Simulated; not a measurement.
# GaClF (quartet): one geometry, many settings at a displaced geometry (v2)

Aim: run GaClF (quartet) at one geometry under a spread of methods and options, and see what each costs and gives.

The runs use an electronic-structure code, Gaussian basis; the settings change from run to run.

44 further runs of the same task are left out: 16 for a known fault of the program, 12 that didn't finish, 16 set aside as unsound or not needed. Runs told in other sessions of the task aren't counted.

## (1) The geometry

The geometry is a PBE0/def2-TZVP stationary point (not a proven minimum) with its atoms shifted at random (size 0.100 Å). No spin-orbit coupling is included. The filled d shell of Ga may be among the frozen orbitals whatever the setting's name suggests.

3 atoms, charge 0, spin multiplicity 4.

Atoms are counted from 1 here; the program's logs count them from 0.

Bond lengths: Cl1–Ga2 2.342 Å, Ga2–F3 1.906 Å. Angles: Cl1–Ga2–F3 66.5°.

## (2) BCCD on UHF/cc-pVDZ

Input file in.yaml:

```yaml
crystal:
  periodic: [false, false, false]
  atoms:
    - {symbol: Cl, position_ang: [0.106078, 0.222714, 1.559995]}
    - {symbol: Ga, position_ang: [-0.058796, 0.289575, -0.774740]}
    - {symbol: F, position_ang: [0.017824, -1.478331, -0.067863]}
basis:
  gaussian: {orbitals: cc-pVDZ}
magnetization: {spin_polarized: true, initial_magnetization: 3}
correlation: {method: bccd, electrons: outside_noble_gas}
scf: {lower_state_search: off}
```

Started as:

```console
$ dft run in.yaml --threads 1 --pin off --events-out ev --progress --plain --max-ram 2393MiB
```

The log of the run, cut to the lines that bear on the results:

```text
Functional definition: HF
  name "HF"
  cite "Fock, Z. Phys. 61, 126 (1930) doi:10.1007/BF01340294"
  parent pbe
[...]
654 factors; integrals over basis functions are off by at most 4.4e-4 eV
[...]
mean field -67540.24702518 eV, -2482.0582977518 hartree, gradient 7.2e-6 eV, S^2 3.763860; 0 other end points of the search recorded, 0 dependent functions left out
20 core orbitals not correlated, not the lowest: weight in the atoms' cores, before any rotation towards them, 0.949 or more for the frozen orbitals, at most 0.046 for the correlated occupied ones
reference -67540.24702518 eV, -2482.0582977518 hartree; 10, 7 occupied and 29, 32 virtual orbitals, 654 factors
second order -9.31133569 eV of doubles, -0.00000000 eV of singles
cycle   1  -9.49429177 eV  change   -1.8e-1 eV  update   1.1e-1
[...]
cycle  18  -9.87379546 eV  change   -4.9e-6 eV  update   9.1e-6
Total energy: -67550.12082064 eV, -2482.4211530422 hartree
Checks for a lower state left out: stability, starts, cluster_reference, orbital_swaps, neighbouring_geometries, increment
```

Wall time 2.8 s (1 thread of Arm Neoverse V1, shared host).

From the report: ⟨S²⟩ of the determinant 3.764 (pure quartet: 3.75); correlation -9.8738 eV; largest double amplitude 0.04.

## (3) CASSCF(9,7)/cc-pVDZ

Input file in.yaml:

```yaml
crystal:
  periodic: [false, false, false]
  atoms:
    - {symbol: Cl, position_ang: [0.106078, 0.222714, 1.559995]}
    - {symbol: Ga, position_ang: [-0.058796, 0.289575, -0.774740]}
    - {symbol: F, position_ang: [0.017824, -1.478331, -0.067863]}
basis:
  gaussian: {orbitals: cc-pVDZ}
magnetization: {spin_polarized: false, initial_magnetization: 3}
correlation: {active_space: {window: {electrons: 9, orbitals: 7}}}
```

Launched as before.

The log of the run, cut to the lines that bear on the results:

```text
Functional definition: HF
  name "HF"
  cite "Fock, Z. Phys. 61, 126 (1930) doi:10.1007/BF01340294"
  parent pbe
[...]
654 factors; integrals over basis functions are off by at most 4.4e-4 eV
[...]
mean field -67540.06873379 eV, -2482.0517456641 hartree, gradient 8.3e-6 eV, S^2 3.750000; 17 other end points of the search recorded, 0 dependent functions left out
reference -67540.06873379 eV, -2482.0517456641 hartree; 30, 27 occupied and 29, 32 virtual orbitals, 654 factors
state -67540.82774407 eV, -2482.0796387773 hartree
Total energy: -67540.82774407 eV, -2482.0796387773 hartree
```

It took 26 s on 1 thread of Arm Neoverse V1, shared host.

From the report: 245 determinants; active occupations 2.00, 1.99, 1.97, 1.01, 1.00, 1.00, 0.02.

## (4) CCSD on ROHF/6-31G

Changes to in.yaml since step 3:

```diff
@@ -7,4 +7,5 @@
 basis:
-  gaussian: {orbitals: cc-pVDZ}
+  gaussian: {orbitals: 6-31G, fitting: {mean_field: def2-universal-jkfit}}
 magnetization: {spin_polarized: false, initial_magnetization: 3}
-correlation: {active_space: {window: {electrons: 9, orbitals: 7}}}
+correlation: {method: ccsd, electrons: valence, diis_vectors: 4}
+scf: {lower_state_search: light}
```

Launched as before.

The log of the run, cut to the lines that bear on the results:

```text
Functional definition: HF
  name "HF"
  cite "Fock, Z. Phys. 61, 126 (1930) doi:10.1007/BF01340294"
  parent pbe
[...]
471 factors; integrals over basis functions are off by at most 2.7e-3 eV
[...]
mean field -67530.70679369 eV, -2481.7077007110 hartree, gradient 1.6e-6 eV, S^2 3.750000; 23 other end points of the search recorded, 0 dependent functions left out
[...]
determinant -67530.70679369 eV, -2481.7077007110 hartree, with singles and doubles -67539.98989240 eV, -2482.0488482964 hartree
determinant -67529.94133846 eV, -2481.6795707502 hartree, with singles and doubles -67538.93528304 eV, -2482.0100921171 hartree
determinant -67529.57791269 eV, -2481.6662150995 hartree, with singles and doubles -67538.87394111 eV, -2482.0078378428 hartree
determinant -67529.32774776 eV, -2481.6570217079 hartree, with singles and doubles -67537.64271266 eV, -2481.9625910317 hartree
[...]
determinant -67528.71876310 eV, -2481.6346419344 hartree, with singles and doubles -67537.76927026 eV, -2481.9672419380 hartree
determinant -67528.07028557 eV, -2481.6108108248 hartree, with singles and doubles -67537.30546301 eV, -2481.9501973359 hartree
determinant -67527.23644806 eV, -2481.5801678615 hartree, with singles and doubles -67535.88455440 eV, -2481.8979799076 hartree
determinant -67526.81949570 eV, -2481.5648451446 hartree, with singles and doubles -67535.08194814 eV, -2481.8684846713 hartree
15 core orbitals not correlated: weight in the atoms' cores, before any rotation towards them, 1.000 or more for the frozen orbitals, at most 0.000 for the correlated occupied ones
reference -67530.70679369 eV, -2481.7077007110 hartree; 15, 12 occupied and 21, 24 virtual orbitals, 471 factors
second order -9.37544387 eV of doubles, -0.03950056 eV of singles
cycle   1  -9.28997814 eV  change   -6.9e-3 eV  update   6.6e-3
[...]
cycle  14  -9.30272586 eV  change   -1.5e-5 eV  update   1.5e-5
Total energy: -67540.00951955 eV, -2482.0495695807 hartree
```

It took 33 s on 1 thread of Arm Neoverse V1, shared host.

From the report: correlation -9.3027 eV; T1 0.036; largest double amplitude 0.05.

## (5) BCCD/cc-pVDZ

Input file in.yaml:

```yaml
crystal:
  periodic: [false, false, false]
  atoms:
    - {symbol: Cl, position_ang: [0.106078, 0.222714, 1.559995]}
    - {symbol: Ga, position_ang: [-0.058796, 0.289575, -0.774740]}
    - {symbol: F, position_ang: [0.017824, -1.478331, -0.067863]}
basis:
  gaussian: {orbitals: cc-pVDZ}
magnetization: {spin_polarized: true, initial_magnetization: 3}
hamiltonian: {xc: {name: B3LYP}}
correlation: {method: bccd, electrons: outside_noble_gas}
accuracy: high
scf: {lower_state_search: full}
```

The command is unchanged.

The log of the run, cut to the lines that bear on the results:

```text
Functional definition: B3LYP
  name "B3LYP"
  cite "Stephens, Devlin, Chabalowski & Frisch, J. Phys. Chem. 98, 11623 (1994) doi:10.1021/j100096a001"
  cite "Becke, Phys. Rev. A 38, 3098 (1988) doi:10.1103/PhysRevA.38.3098"
  cite "Lee, Yang & Parr, Phys. Rev. B 37, 785 (1988) doi:10.1103/PhysRevB.37.785"
  cite "Vosko, Wilk & Nusair, Can. J. Phys. 58, 1200 (1980) doi:10.1139/p80-159"
[...]
1230 factors; integrals over basis functions are off by at most 4.4e-9 eV
[...]
mean field -67614.81651622 eV, -2484.7986760022 hartree, gradient 2.9e-8 eV, S^2 3.754897; 8 other end points of the search recorded, 0 dependent functions left out
20 core orbitals not correlated, not the lowest: weight in the atoms' cores, before any rotation towards them, 0.978 or more for the frozen orbitals, at most 0.022 for the correlated occupied ones
reference -67539.16279547 eV, -2482.0184530447 hartree; 10, 7 occupied and 29, 32 virtual orbitals, 1230 factors
second order -10.25036750 eV of doubles, -0.49492693 eV of singles
cycle   1  -10.28450230 eV  change    4.0e-1 eV  update   1.2e-1
[...]
cycle  31  -10.70509012 eV  change  -9.2e-10 eV  update   1.6e-9
WARN: these amplitudes may be one of several solutions (largest doubles amplitude 0.04, level shift 0.17 eV)
Total energy: -67549.86788559 eV, -2482.4118578504 hartree
```

It took 34 s on 1 thread of Arm Neoverse V1, shared host; peak memory 0.31 GiB.

From the report: ⟨S²⟩ of the determinant 3.755 (pure quartet: 3.75); correlation -10.7051 eV; largest double amplitude 0.04. The report flags that the cluster equations may have other roots.

## (6) BCCD on ROHF/cc-pVDZ

Changes to in.yaml since step 5:

```diff
@@ -8,6 +8,4 @@
   gaussian: {orbitals: cc-pVDZ}
-magnetization: {spin_polarized: true, initial_magnetization: 3}
-hamiltonian: {xc: {name: B3LYP}}
+magnetization: {spin_polarized: false, initial_magnetization: 3}
 correlation: {method: bccd, electrons: outside_noble_gas}
 accuracy: high
-scf: {lower_state_search: full}
```

Same command.

The log of the run, cut to the lines that bear on the results:

```text
Functional definition: HF
  name "HF"
  cite "Fock, Z. Phys. 61, 126 (1930) doi:10.1007/BF01340294"
  parent pbe
[...]
1230 factors; integrals over basis functions are off by at most 4.4e-9 eV
[...]
mean field -67540.06908227 eV, -2482.0517584702 hartree, gradient 4.5e-8 eV, S^2 3.750000; 19 other end points of the search recorded, 0 dependent functions left out
[...]
determinant -67540.06908227 eV, -2482.0517584702 hartree, with singles and doubles -67550.12003690 eV, -2482.4211242401 hartree
determinant -67539.31770902 eV, -2482.0241460128 hartree, with singles and doubles -67549.15438845 eV, -2482.3856373142 hartree
determinant -67538.94110269 eV, -2482.0103059853 hartree, with singles and doubles -67549.02519507 eV, -2482.3808895450 hartree
determinant -67538.56590804 eV, -2481.9965178363 hartree, with singles and doubles -67547.85688564 eV, -2482.3379549655 hartree
determinant -67538.38422452 eV, -2481.9898410899 hartree, with singles and doubles -67548.38516894 eV, -2482.3573690185 hartree
determinant -67538.06918188 eV, -2481.9782634864 hartree, with singles and doubles -67547.97989691 eV, -2482.3424755464 hartree
determinant -67537.37040132 eV, -2481.9525837745 hartree, with singles and doubles -67547.43728285 eV, -2482.3225348475 hartree
determinant -67537.34252664 eV, -2481.9515593992 hartree, with singles and doubles -67546.73454249 eV, -2482.2967096156 hartree
20 core orbitals not correlated, not the lowest: weight in the atoms' cores, before any rotation towards them, 0.951 or more for the frozen orbitals, at most 0.044 for the correlated occupied ones
reference -67540.06908227 eV, -2482.0517584702 hartree; 10, 7 occupied and 29, 32 virtual orbitals, 1230 factors
second order -9.35991401 eV of doubles, -0.09877096 eV of singles
cycle   1  -10.01064629 eV  change    4.0e-2 eV  update   3.4e-2
[...]
cycle  31  -10.03541941 eV  change  -1.4e-10 eV  update  9.9e-10
Total energy: -67550.10450168 eV, -2482.4205533313 hartree
```

It took 53 s on 1 thread of Arm Neoverse V1, shared host.

From the report: correlation -10.0354 eV; largest double amplitude 0.04.

## (7) BCCD(T) on UHF/cc-pVDZ

Changes to in.yaml since step 6:

```diff
@@ -8,4 +8,4 @@
   gaussian: {orbitals: cc-pVDZ}
-magnetization: {spin_polarized: false, initial_magnetization: 3}
-correlation: {method: bccd, electrons: outside_noble_gas}
-accuracy: high
+magnetization: {spin_polarized: true, initial_magnetization: 3}
+correlation: {method: bccd_t, electrons: outside_noble_gas}
+scf: {lower_state_search: full}
```

Launched as before.

The log of the run, cut to the lines that bear on the results:

```text
Functional definition: HF
  name "HF"
  cite "Fock, Z. Phys. 61, 126 (1930) doi:10.1007/BF01340294"
  parent pbe
[...]
654 factors; integrals over basis functions are off by at most 4.4e-4 eV
[...]
mean field -67540.24702518 eV, -2482.0582977518 hartree, gradient 7.2e-6 eV, S^2 3.763860; 28 other end points of the search recorded, 0 dependent functions left out
determinant -67540.24702518 eV, -2482.0582977518 hartree, with singles and doubles -67550.14601805 eV, -2482.4220790297 hartree
determinant -67539.46834351 eV, -2482.0296817281 hartree, with singles and doubles -67549.17297176 eV, -2482.3863202384 hartree
determinant -67539.12360264 eV, -2482.0170127349 hartree, with singles and doubles -67549.04904331 eV, -2482.3817659516 hartree
determinant -67538.71988419 eV, -2482.0021763555 hartree, with singles and doubles -67547.87794562 eV, -2482.3387289056 hartree
[...]
determinant -67537.50789359 eV, -2481.9576365225 hartree, with singles and doubles -67546.75616692 eV, -2482.2975042986 hartree
determinant -67536.76301906 eV, -2481.9302628882 hartree, with singles and doubles -67546.93755939 eV, -2482.3041703490 hartree
determinant -67536.29960357 eV, -2481.9132326831 hartree, with singles and doubles -67545.34444054 eV, -2482.2456243110 hartree
20 core orbitals not correlated, not the lowest: weight in the atoms' cores, before any rotation towards them, 0.949 or more for the frozen orbitals, at most 0.046 for the correlated occupied ones
reference -67540.24702518 eV, -2482.0582977518 hartree; 10, 7 occupied and 29, 32 virtual orbitals, 654 factors
second order -9.31133569 eV of doubles, -0.00000000 eV of singles
cycle   1  -9.85586487 eV  change    4.3e-2 eV  update   2.9e-2
[...]
cycle  14  -9.87379063 eV  change    7.5e-6 eV  update   2.1e-5
perturbative correction -0.27309286 eV, -0.0100359776 hartree
Total energy: -67550.39390868 eV, -2482.4311888423 hartree
```

Wall time 53 s (1 thread of Arm Neoverse V1, shared host).

From the report: ⟨S²⟩ of the determinant 3.764 (pure quartet: 3.75); correlation -10.1469 eV; largest double amplitude 0.04.

## (8) The runs in one table

 † marks a result that the program doubts.

```
                             level         correlated  functions  energy (eV)   time
               BCCD on UHF/cc-pVDZ  outside noble gas         59  -67550.1208  2.8 s
               CASSCF(9,7)/cc-pVDZ                            59  -67540.8277   26 s
                CCSD on ROHF/6-31G            valence         51  -67540.0095   33 s
BCCD/cc-pVDZ (on B3LYP orbitals) †  outside noble gas         59  -67549.8679   34 s
              BCCD on ROHF/cc-pVDZ  outside noble gas         59  -67550.1045   53 s
            BCCD(T) on UHF/cc-pVDZ  outside noble gas         59  -67550.3939   53 s
```

## (9) Outcome

```
quantity                       value
    runs                           6
quickest  BCCD on UHF/cc-pVDZ, 2.8 s
 slowest  BCCD on ROHF/cc-pVDZ, 53 s
```

**Reading.** Total energies in different bases, with other cores or another treatment of relativity can't be set against each other. «valence» and «outside noble gas» are the program's key words; the logs give how many orbitals each freezes, and for Ga to Kr the 3d shell needn't follow the word's plain sense. BCCD on ROHF/cc-pVDZ took 19 times as long as BCCD on UHF/cc-pVDZ; the jobs differ in more than the method.
